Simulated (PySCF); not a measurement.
# NBrO (nitrosyl bromide) at SVWN5/STO-6G

Aim: the vertical singlet–triplet gap of NBrO (nitrosyl bromide) at SVWN5/STO-6G, from 2 runs. Input form: a Python script.

Program for the calculation: PySCF 2.14.0.

12 further runs of the same task are left out: 5 that didn't finish, 7 set aside as unsound or not needed.

## Step 1: Starting point

NBrO has 3 atoms, charge 0, and is taken as a singlet. As SMILES, `O=NBr`. The shape is that of a GFN2-xTB optimisation.

Bond lengths: O1–N2 1.157 Å, N2–Br3 1.983 Å. Angles: O1–N2–Br3 116.9°.

## Step 2: The energy at SVWN5/STO-6G

The input, run.py:

```python
from pyscf import gto, dft

system = gto.M(
    atom='''
O      1.777703    -1.206647     0.848166
N     -0.141276    -1.099953    -0.195587
Br    -1.636427     2.306600    -0.652579
''',
    max_memory=1860,
    verbose=4,
    unit='bohr',
    basis='sto-6g',
)

calc0 = dft.RKS(system)
calc0.xc = 'svwn'
calc0.grids.level = 5
calc0.conv_tol = 1e-10
calc0.kernel()
if not calc0.converged:
    calc0 = calc0.newton().run(calc0.mo_coeff, calc0.mo_occ)

energy = calc0.e_tot
print(f'total energy: {energy:.8f} hartree')
```

The run is started by

```console
$ OMP_NUM_THREADS=1 python run.py
```

Output:

```text
PySCF version 2.14.0

[INPUT] num. atoms = 3
[INPUT] num. electrons = 50
[INPUT] charge = 0
[INPUT] spin (= nelec alpha-beta = 2S) = 0
[INPUT] symmetry False subgroup None
[INPUT] Mole.unit = bohr
[INPUT] Symbol           X                Y                Z      unit          X                Y                Z       unit  Magmom
[INPUT]  1 O      0.940719915384  -0.638530094025   0.448830118277 AA    1.777703000000  -1.206647000000   0.848166000000 Bohr   0.0
[INPUT]  2 N     -0.074760039650  -0.582070060683  -0.103500183152 AA   -0.141276000000  -1.099953000000  -0.195587000000 Bohr   0.0
[INPUT]  3 Br    -0.865959875734   1.220600154708  -0.345329935125 AA   -1.636427000000   2.306600000000  -0.652579000000 Bohr   0.0

nuclear repulsion = 145.618829305422
number of shells = 14
number of NR pGTOs = 168
number of NR cGTOs = 28
basis = sto-6g
ecp = {}

******** <class 'pyscf.dft.rks.RKS'> ********
method = RKS
initial guess = minao
damping factor = 0
level_shift factor = 0
DIIS = <class 'pyscf.scf.diis.CDIIS'>
diis_start_cycle = 1
diis_space = 8
diis_damp = 0
SCF conv_tol = 1e-10
SCF conv_tol_grad = None
SCF max_cycles = 50
direct_scf = True
direct_scf_tol = 1e-13
XC library pyscf.dft.libxc version 7.0.0
    S. Lehtola, C. Steigemann, M. J.T. Oliveira, and M. A.L. Marques.,  SoftwareX 7, 1–5 (2018)
XC functionals = svwn
    P. A. M. Dirac.,  Math. Proc. Cambridge Philos. Soc. 26, 376 (1930)
    F. Bloch.,  Z. Phys. 57, 545 (1929)
    S. H. Vosko, L. Wilk, and M. Nusair.,  Can. J. Phys. 58, 1200 (1980)
radial grids:
    Treutler-Ahlrichs [JCP 102, 346 (1995); DOI:10.1063/1.469408] (M4) radial grids

becke partition: Becke, JCP 88, 2547 (1988); DOI:10.1063/1.454033
pruning grids: <function nwchem_prune>
grids dens level: 5
symmetrized grids: False
atomic radii adjust function: <function treutler_atomic_radii_adjust>
small_rho_cutoff = 0
Set gradient conv threshold to 1e-05
Initial guess from minao.
tot grids = 129832
init E= -2683.26431233794
  HOMO = -0.381243449752704  LUMO = -0.193471356430724  gap/eV = 5.10954
cycle= 1 E= -2685.41848188495  delta_E= -2.15  |g|= 0.457  |ddm|= 2.81
  HOMO = -0.0118889239083766  LUMO = -0.00502119146966348  gap/eV = 0.18688
cycle= 2 E= -2682.88990003519  delta_E= 2.53  |g|= 1.54  |ddm|= 4.69
  HOMO = -0.123349879889503  LUMO = -0.0378519435437144  gap/eV = 2.32652
cycle= 3 E= -2685.56183449351  delta_E= -2.67  |g|= 0.418  |ddm|= 4.15
  HOMO = -0.127563041410881  LUMO = -0.0511440042007143  gap/eV = 2.07947
cycle= 4 E= -2685.60426147941  delta_E= -0.0424  |g|= 0.172  |ddm|= 0.634
  HOMO = -0.133265342866283  LUMO = -0.0603760361172378  gap/eV = 1.98342
cycle= 5 E= -2685.6098868409  delta_E= -0.00563  |g|= 0.0722  |ddm|= 0.321
  HOMO = -0.133146925815394  LUMO = -0.0600888399658691  gap/eV = 1.98801
cycle= 6 E= -2685.61103317233  delta_E= -0.00115  |g|= 0.0504  |ddm|= 0.0621
  HOMO = -0.133312656429982  LUMO = -0.0604668547107542  gap/eV = 1.98224
cycle= 7 E= -2685.61135402139  delta_E= -0.000321  |g|= 0.0411  |ddm|= 0.0183
  HOMO = -0.133464456590421  LUMO = -0.061505889680737  gap/eV = 1.95809
cycle= 8 E= -2685.61184848057  delta_E= -0.000494  |g|= 0.0288  |ddm|= 0.0287
  HOMO = -0.133734332331168  LUMO = -0.0640152199473402  gap/eV = 1.89715
cycle= 9 E= -2685.61233406734  delta_E= -0.000486  |g|= 0.00142  |ddm|= 0.0638
  HOMO = -0.133742573523039  LUMO = -0.0640716228540089  gap/eV = 1.89584
cycle= 10 E= -2685.61233513872  delta_E= -1.07e-06  |g|= 0.000198  |ddm|= 0.00287
  HOMO = -0.133743535512616  LUMO = -0.0640872565796688  gap/eV = 1.89544
cycle= 11 E= -2685.61233515972  delta_E= -2.1e-08  |g|= 5.19e-05  |ddm|= 0.00036
  HOMO = -0.133744069100756  LUMO = -0.064091373644061  gap/eV = 1.89535
cycle= 12 E= -2685.61233516118  delta_E= -1.46e-09  |g|= 2.71e-06  |ddm|= 0.000108
  HOMO = -0.13374406716411  LUMO = -0.0640916242200288  gap/eV = 1.89534
cycle= 13 E= -2685.61233516118  delta_E= -5e-12  |g|= 3.07e-08  |ddm|= 6.36e-06
  HOMO = -0.133744068755022  LUMO = -0.0640916310624142  gap/eV = 1.89534
Extra cycle  E= -2685.61233516118  delta_E= 2.73e-12  |g|= 6.76e-08  |ddm|= 3.23e-07
converged SCF energy = -2685.61233516118
total energy: -2685.61233516 hartree
```

Run time: 3.3 s. Hardware: 1 thread of AMD EPYC 7R43 (Zen 3), shared host; peak memory 0.14 GiB.

## Step 3: The triplet at the same level

The input, job.py:

```python
from pyscf import gto, dft

molecule = gto.M(
    atom='''
O      1.777703    -1.206647     0.848166
N     -0.141276    -1.099953    -0.195587
Br    -1.636427     2.306600    -0.652579
''',
    verbose=3,
    spin=2,
    max_memory=1860,
    basis='sto-6g',
    unit='bohr',
)

myscf = dft.UKS(molecule, xc='svwn')
myscf.grids.level = 5
myscf.conv_tol = 1e-10
myscf.kernel()
if not myscf.converged:
    myscf = myscf.newton().run(myscf.mo_coeff, myscf.mo_occ)

e_final = myscf.e_tot
print(f'total energy: {e_final:.8f} hartree')
```

The run is started by

```console
$ OMP_NUM_THREADS=1 python job.py
```

Output:

```text
WARN: HOMO -0.193471356430732 >= LUMO -0.381243449752729

WARN: HOMO -0.0854162707742674 >= LUMO -0.0890328313022633

WARN: HOMO -0.049906263069647 >= LUMO -0.12114135073549

WARN: HOMO -0.0532415456138549 >= LUMO -0.121965355111654

WARN: HOMO -0.0460771755564698 >= LUMO -0.12093092084625

WARN: HOMO -0.0465817856654197 >= LUMO -0.121232139572114

WARN: HOMO -0.0463608954777527 >= LUMO -0.12114708504322

WARN: HOMO -0.0463265761526829 >= LUMO -0.121127421176752

WARN: HOMO -0.0463331249166886 >= LUMO -0.121127542015703

WARN: HOMO -0.0463339596012483 >= LUMO -0.121128084062407

WARN: HOMO -0.0463343966533036 >= LUMO -0.121128151340862

converged SCF energy = -2685.54096478526  <S^2> = 2.0008476  2S+1 = 3.000565
total energy: -2685.54096479 hartree
```

Wall time 3.6 s (1 thread of AMD EPYC 7R43 (Zen 3), shared host); peak memory 0.14 GiB.

## Step 4: Outcome

At SVWN5/STO-6G:

| quantity | value |
| --- | --- |
| singlet: total energy | -2685.61234 Eh |
| singlet: dipole moment | 0.81 D |
| singlet: HOMO energy | -3.64 eV |
| singlet: LUMO energy | -1.74 eV |
| singlet: HOMO–LUMO gap | 1.90 eV |
| triplet: total energy | -2685.54096 Eh |
| triplet: dipole moment | 0.31 D |
| triplet: HOMO energy (highest over α and β) | -1.26 eV |
| triplet: ⟨S²⟩ | 2.001 |
| vertical energy of the triplet above the singlet | 1.942 eV |

What this shows: At this shape the triplet lies 1.94 eV (45 kcal/mol) above the singlet. In a minimal basis such a difference can be off by several eV, whatever the method.
